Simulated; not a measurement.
# HfTe3: interstitial Si, part 2 of 3

What does interstitial Si do to the electrons of HfTe3 (P2_1/m host)? The defect is relaxed in a supercell and its densities are compared with the perfect crystal's.

DFT PBE, scalar-relativistic, plane waves, PAW. The steps go on from the part before.

### 4 The neutral defect

Contents of input.yaml:

```yaml
crystal:
  lattice:
    - [-4.527647, 3.984508, -10.321598]
    - [-7.365859, 3.984508, 10.321598]
    - [11.893506, 7.969015, 1.0e-06]
  atoms:
    - { symbol: Hf, position: [0.7818676791, 0.9463739944, 0.0127750711] }
    - { symbol: Hf, position: [0.2872780095, 0.4499383999, 0.0124304342] }
    - { symbol: Hf, position: [0.0300110553, 0.1962148387, 0.2614423767] }
    - { symbol: Hf, position: [0.5309397166, 0.6975245972, 0.260812114] }
    - { symbol: Hf, position: [0.2798210376, 0.4470218298, 0.5096539271] }
    - { symbol: Hf, position: [0.7818177504, 0.9450819391, 0.5050153317] }
    - { symbol: Hf, position: [0.5307268862, 0.696332694, 0.7609318906] }
    - { symbol: Hf, position: [0.0375633409, 0.1958380471, 0.7581342636] }
    - { symbol: Hf, position: [0.966971009, 0.8000545091, 0.238230939] }
    - { symbol: Hf, position: [0.4678597772, 0.3007904572, 0.2397973161] }
    - { symbol: Hf, position: [0.2179200977, 0.0504678377, 0.4887168099] }
    - { symbol: Hf, position: [0.7166942986, 0.5499082332, 0.4878645287] }
    - { symbol: Hf, position: [0.460530428, 0.2961326533, 0.7338574677] }
    - { symbol: Hf, position: [0.9704378741, 0.7986944585, 0.7395208951] }
    - { symbol: Hf, position: [0.7205719168, 0.5579970357, 0.9950753343] }
    - { symbol: Hf, position: [0.2183142798, 0.0457590591, 0.9882229824] }
    - { symbol: Te, position: [0.9902646538, 0.670995101, 0.0423103393] }
    - { symbol: Te, position: [0.4944164868, 0.1604468446, 0.0465764795] }
    - { symbol: Te, position: [0.2399279876, 0.9164033548, 0.2935494844] }
    - { symbol: Te, position: [0.7403083082, 0.4194238947, 0.2925505592] }
    - { symbol: Te, position: [0.4899141282, 0.1702337795, 0.5414311386] }
    - { symbol: Te, position: [0.9898809695, 0.6692081988, 0.5402623336] }
    - { symbol: Te, position: [0.736754655, 0.4343722231, 0.788384457] }
    - { symbol: Te, position: [0.241973092, 0.916838277, 0.7918397807] }
    - { symbol: Te, position: [0.7573547736, 0.0764734619, 0.2084420847] }
    - { symbol: Te, position: [0.2571352082, 0.5771558133, 0.2058038698] }
    - { symbol: Te, position: [0.0071135582, 0.3283711891, 0.4575513349] }
    - { symbol: Te, position: [0.5105603692, 0.8286233273, 0.4583564045] }
    - { symbol: Te, position: [0.2595590116, 0.5771747582, 0.7075806295] }
    - { symbol: Te, position: [0.7620102701, 0.0726357605, 0.713015177], spin: 0.2 }
    - { symbol: Te, position: [0.5093626868, 0.8239341104, 0.9576585613] }
    - { symbol: Te, position: [0.0052921647, 0.318484326, 0.9571929543] }
    - { symbol: Te, position: [0.7213811883, 0.7716605663, 0.1311196838] }
    - { symbol: Te, position: [0.2193685918, 0.2678654758, 0.125045015] }
    - { symbol: Te, position: [0.9722239973, 0.0192834051, 0.3788388493] }
    - { symbol: Te, position: [0.472053085, 0.5210607472, 0.377823714] }
    - { symbol: Te, position: [0.2201667491, 0.2688996245, 0.6277307607] }
    - { symbol: Te, position: [0.7246045838, 0.7725860803, 0.6306515648] }
    - { symbol: Te, position: [0.4724561888, 0.5171304801, 0.8785672453] }
    - { symbol: Te, position: [0.975458488, 0.0177499122, 0.8789680391] }
    - { symbol: Te, position: [0.0281152823, 0.9781416701, 0.120314742] }
    - { symbol: Te, position: [0.5278061162, 0.4783632141, 0.1224024477] }
    - { symbol: Te, position: [0.2763078604, 0.2283756708, 0.369630251] }
    - { symbol: Te, position: [0.7763684994, 0.7266671235, 0.3696735904] }
    - { symbol: Te, position: [0.5263699762, 0.4785454164, 0.6189753982] }
    - { symbol: Te, position: [0.0246939802, 0.9742356908, 0.6204545189] }
    - { symbol: Te, position: [0.7787493866, 0.7298027945, 0.8701109521] }
    - { symbol: Te, position: [0.2760006018, 0.2255874505, 0.8731668348] }
    - { symbol: Te, position: [0.8696157491, 0.5443243536, 0.1661883039] }
    - { symbol: Te, position: [0.3695020241, 0.0449689107, 0.1675150429] }
    - { symbol: Te, position: [0.1233284684, 0.7949469818, 0.4132635653] }
    - { symbol: Te, position: [0.6198427685, 0.2944711756, 0.4153682653] }
    - { symbol: Te, position: [0.3686244582, 0.0434155486, 0.6652567814] }
    - { symbol: Te, position: [0.8799470757, 0.5425676147, 0.6590405765] }
    - { symbol: Te, position: [0.6054055812, 0.297121857, 0.9206553099], spin: 0.2 }
    - { symbol: Te, position: [0.1225980993, 0.7912585089, 0.914950962] }
    - { symbol: Te, position: [0.8710387303, 0.2004886887, 0.0866528902] }
    - { symbol: Te, position: [0.3770370627, 0.7018817174, 0.0850743812] }
    - { symbol: Te, position: [0.1275265626, 0.4507336312, 0.3332213123] }
    - { symbol: Te, position: [0.6249529228, 0.9525276483, 0.3349959708] }
    - { symbol: Te, position: [0.379116377, 0.702504509, 0.5854889844] }
    - { symbol: Te, position: [0.8800305276, 0.2026671209, 0.5849891788] }
    - { symbol: Te, position: [0.6257721555, 0.9530490051, 0.8396567662], spin: 0.2 }
    - { symbol: Te, position: [0.1305400865, 0.4500046092, 0.8340608211] }
    - { symbol: Si, position: [0.7856906837, 0.2799800522, 0.839893515], spin: 0.2 }
magnetization:
  spin_polarized: true
basis:
  ecutwfc: 420
  fft_grid_basis: typed
kpoints:
  mp_grid: { grid: [1, 1, 1] }
hamiltonian:
  xc: pbe
  pseudopotentials: { kind: paw }
scf:
  occupations: { method: gaussian, width: 0.05 }
output:
  forces: true
  stress: false
  eigenvalues: true
  bader: true
  write_density: true
  volumetric_format: npy
  populations: true
```

Launch:

```bash
$ dft run input.yaml --threads 8 --pin off --max-ram 16384MiB --backend cpu --events-out ev --progress --plain --runs-dir out
```

Output, shortened:

```text
Warning: RAYON_NUM_THREADS=8 ignored (pool sized by the plan → 8); use --threads N
[...]
Pseudopotentials: kind: paw
Pseudopotential: Hf, paw, valence charge 26, recommended cutoff 420 eV (normal), Hf.paw
Pseudopotential: Te, paw, valence charge 16, recommended cutoff 420 eV (normal), Te.paw
Pseudopotential: Si, paw, valence charge 4, recommended cutoff 420 eV (normal), Si.paw
Functional definition: PBE
[...]
Crystal: 65 atoms, lattice volume = 1956.553 Å³
[...]
WARN: the starting moments were not kept: the SCF closed with an absolute magnetisation of 2.0e-6 μB, where they sum to 0.8 μB in size (4 sites). That is at most 0.1 of that sum. Measured as dr2_m measures the in/out step, that magnetisation stands 2.1e-14 eV from none, at or under the [...]
    51     Te     -0.4632     0.0001     0.0000
    52     Te     -0.4797     0.0001     0.0000
    53     Te     -0.4098     0.0000     0.0000
    54     Te     -0.4701     0.0005     0.0000
    55     Te     -0.4660     0.0001     0.0000
    56     Te     -0.4544     0.0001     0.0000
    57     Te     -0.4508     0.0001     0.0000
    58     Te     -0.4775     0.0001     0.0000
    59     Te     -0.4537     0.0001     0.0000
    60     Te     -0.4778     0.0001     0.0000
    61     Te     -0.5043     0.0000     0.0000
    62     Te     -0.4580     0.0001     0.0000
    63     Te     -0.4976     0.0001     0.0000
    64     Si      0.4836     0.0027     0.0000
  estimated error of the sums over rays = 7.0e-4 e
```

It took 3.6 min on 8 threads of Arm Neoverse V2, shared host; peak memory 6.3 GiB.

Density of the defect cell less that of the perfect one in a lattice plane of the grid's cell (edges 11.95 and 13.29 Å, at 0.834 of the third edge), which holds Te and Si.

Values in e/Å³, 12 rows by 10 columns:
```
 0.02 -0.01 -0.72 -0.01  0.00  0.00 -0.30 -0.01  0.00  0.01
-0.01 -0.04 -0.06  0.00  0.00 -0.02 -0.01  0.00  0.01  0.00
 0.01  0.00  0.00  0.00  0.00  0.02 -0.01  0.01  0.42  0.01
 0.01  0.02  0.00  0.01  0.01  0.02 -0.01 -0.02  0.00  0.00
 0.00  0.00  0.01  0.02 -0.01 -0.05  0.00  0.01  0.03  0.01
-0.01 -0.29  0.20  0.01 -0.08  0.11  0.00  0.10  0.19  0.00
-0.03 -0.70  0.07  0.00  0.03  0.00 -0.01 -0.93 -0.48  0.01
-0.03  0.00  0.00 -0.01 -0.01 -0.04 -0.06 -0.09  0.33  0.11
-0.02 -0.01 -0.01 -0.42 -0.01  0.03 -0.13  0.25  0.25  0.07
-0.01  0.00  0.05  0.01  0.00  0.01 -0.02  0.08  0.09  0.02
-0.05  0.00  0.01  0.00  0.00  0.00  0.00  0.02  0.04 -0.02
 0.26  0.00 -0.04 -0.01  0.01  0.00  0.01  0.00  0.00 -0.15
```
Columns run along the first of these edges and rows up along the second, over one cell in 10 and 12 even steps from the bottom left corner. Atoms in the plane (fractional): Te at (0.63, 0.95), Te at (0.13, 0.45), Si at (0.79, 0.28).

### 5 Energy-resolved densities of the defect cell

input.yaml, as its differences from that of step 4:

```diff
@@ -35,3 +35,3 @@
     - { symbol: Te, position: [0.2595590116, 0.5771747582, 0.7075806295] }
-    - { symbol: Te, position: [0.7620102701, 0.0726357605, 0.713015177], spin: 0.2 }
+    - { symbol: Te, position: [0.7620102701, 0.0726357605, 0.713015177] }
     - { symbol: Te, position: [0.5093626868, 0.8239341104, 0.9576585613] }
@@ -60,3 +60,3 @@
     - { symbol: Te, position: [0.8799470757, 0.5425676147, 0.6590405765] }
-    - { symbol: Te, position: [0.6054055812, 0.297121857, 0.9206553099], spin: 0.2 }
+    - { symbol: Te, position: [0.6054055812, 0.297121857, 0.9206553099] }
     - { symbol: Te, position: [0.1225980993, 0.7912585089, 0.914950962] }
@@ -68,5 +68,5 @@
     - { symbol: Te, position: [0.8800305276, 0.2026671209, 0.5849891788] }
-    - { symbol: Te, position: [0.6257721555, 0.9530490051, 0.8396567662], spin: 0.2 }
+    - { symbol: Te, position: [0.6257721555, 0.9530490051, 0.8396567662] }
     - { symbol: Te, position: [0.1305400865, 0.4500046092, 0.8340608211] }
-    - { symbol: Si, position: [0.7856906837, 0.2799800522, 0.839893515], spin: 0.2 }
+    - { symbol: Si, position: [0.7856906837, 0.2799800522, 0.839893515] }
 magnetization:
@@ -83,2 +83,3 @@
   occupations: { method: gaussian, width: 0.05 }
+  n_extra_bands: 23
 output:
@@ -87,5 +88,22 @@
   eigenvalues: true
-  bader: true
-  write_density: true
+  bader: false
+  write_density: false
   volumetric_format: npy
   populations: true
+  band_densities:
+    - { e_range: [-0.77, -0.16] }
+    - { e_range: [0.16, 0.77] }
+    - { e_range: [0.14, 0.2] }
+    - { e_range: [0.36, 0.47] }
+    - { e_range: [0.67, 0.73] }
+  dos:
+    e_range: [-30, 8]
+    de: 0.02
+    method: { smearing: { sigma: 0.03, scheme: gaussian } }
+    projected: { site_lists: { Hf: [Hf], Si: [Si], Te: [Te] } }
+checkpoint:
+  read: start.run
+  write: ck
+  compress: false
+  write_wavefunctions: false
+  write_every: 100000
```

Launch:

```bash
$ dft run input.yaml --threads 8 --pin off --max-ram 16384MiB --backend cpu --events-out ev --progress --plain --runs-dir out
```

Output, shortened:

```text
Warning: checkpoint.read: spin seed differs: saved 815f2f3a3769…, current c398c5e45ed8…; the loaded state replaces the seed-built initial guess (but the starting_ns of a DFT+U solve that opens without the state's occupation matrices), so the run may converge into the producing seed's [...]
Warning: RAYON_NUM_THREADS=8 ignored (pool sized by the plan → 8); use --threads N
scf.n_extra_bands = 23 over 594 filled bands (N_el = 1188.0): the run solves 617 bands
[...]
[... 2 set-up lines as earlier in the session ...]
[...]
    62     Te     16.0602     0.0000
    63     Te     16.0733    -0.0000
    64     Si      3.9674     0.0000
  spilling = 0.003030 (of n_electrons = 1188.000000)
--- Band densities, each state counted as filled ---
  window                                       electrons  max residual (eV)  cut levels
  e_range: [-0.77, -0.16]          16.000000 + 16.000000             5.2e-6           0
  e_range: [0.16, 0.77]              4.000000 + 4.000000             3.3e-6           0
  e_range: [0.14, 0.2]               1.000000 + 1.000000             1.9e-6           0
  e_range: [0.36, 0.47]              2.000000 + 2.000000             3.3e-6           0
  e_range: [0.67, 0.73]              1.000000 + 1.000000             3.3e-6           0
```

Run time: 6.6 min. Hardware: 8 threads of Arm Neoverse V2, shared host; peak memory 10 GiB.

A state near the Fermi level.

- The state is spread through the supercell, as for a shallow or band-like state: under 10 % lies on the atoms within 3.2 Å of the site, which are 10 % of all atoms.
- Its character is Te 5p (70 %) and Hf 5d (25 %).
- The window holds 2 spin-orbitals, empty.
- The perfect supercell's gap is 0.0 eV at this level.

(Continued in part 3 of 3.)
